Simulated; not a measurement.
# ZnCdTe2: the cost of one run

Program: an electronic-structure code. Level of theory: DFT PBE, scalar-relativistic, plane waves, PAW. These are calculated values, not measurements.

### 1 The starting structure

Symmetry: R3m, No. 160, trigonal system. Conventional cell: a = 4.520 Å, b = 4.520 Å, c = 22.255 Å, α = 90.00°, β = 90.00°, γ = 120.00°. Zn (site symmetry 3m) has 4 Te at 2.67 to 2.73 Å as nearest neighbours. Around Cd (site symmetry 3m) lie 4 Te at 2.82 to 2.85 Å. Te (site symmetry 3m) is surrounded by 3 Zn at 2.73 Å and 1 Cd at 2.85 Å. Te (site symmetry 3m) has 1 Zn at 2.67 Å and 3 Cd at 2.82 Å as nearest neighbours.

As a file:

```
CELL_PARAMETERS angstrom
2.25996 1.30479 7.41827
-2.25996 1.30479 7.41827
0.00000 -2.60957 7.41827
ATOMIC_POSITIONS crystal
Zn 0.50044 0.50044 0.50044
Cd 0.99865 0.99865 0.99865
Te 0.87053 0.87053 0.87053
Te 0.38037 0.38037 0.38037
```

At a tolerance of 0.02 Å it has space group R3m (No. 160); it has 32.81 Å³/atom, an uncorrected energy of -0.45 eV/atom over the elements.

### 2 Bands, states and charges

The input, input.yaml:

```yaml
crystal:
  lattice:
    - [2.2599557603, 1.3047860682, 7.4182653333]
    - [-2.2599557603, 1.3047860682, 7.4182653333]
    - [0.0, -2.6095721315, 7.4182653342]
  atoms:
    - { symbol: Zn, position: [0.5004433679, 0.5004433679, 0.5004433679] }
    - { symbol: Cd, position: [0.9986549082, 0.9986549082, 0.9986549082] }
    - { symbol: Te, position: [0.8705285345, 0.8705285345, 0.8705285345] }
    - { symbol: Te, position: [0.3803731694, 0.3803731694, 0.3803731694] }
basis:
  ecutwfc: 420
kpoints:
  mp_grid: { grid: [6, 6, 6] }
  band_path:
    path:
      - [[0.0, 0.0, 0.0], [-0.5, -0.5, -0.5], [-0.5, -0.18729113, -0.81270887]]
      - [[-0.18729113, 0.18729113, -0.5], [0.0, 0.0, -0.5], [0.0, 0.0, 0.0], [0.0, 0.34364556, -0.34364556]]
      - [[-0.34364556, 0.0, -0.65635444], [-0.5, 0.0, -0.5], [0.0, 0.0, 0.0]]
    npoints: 14
hamiltonian:
  xc: pbe
scf:
  occupations: { method: gaussian, width: 0.02 }
  n_extra_bands: 10
output:
  forces: true
  stress: true
  eigenvalues: true
  populations: true
  dos: { projected: true, de: 0.02, nscf_kmesh: { grid: [9, 9, 9] } }
  bader: true
  write_density: true
  write_potential: true
  elf: true
  volumetric_format: npy
```

The run is started by

```bash
dft run input.yaml --threads 1 --pin off --max-ram 2560MiB --backend cpu --events-out ev --progress --plain --runs-dir out
```

**Question.** How long does this run take on 1 thread of Intel Xeon 6975P-C (Granite Rapids), shared host, and how much memory does it need?

About 65 s, with a peak of 0.64 GiB.
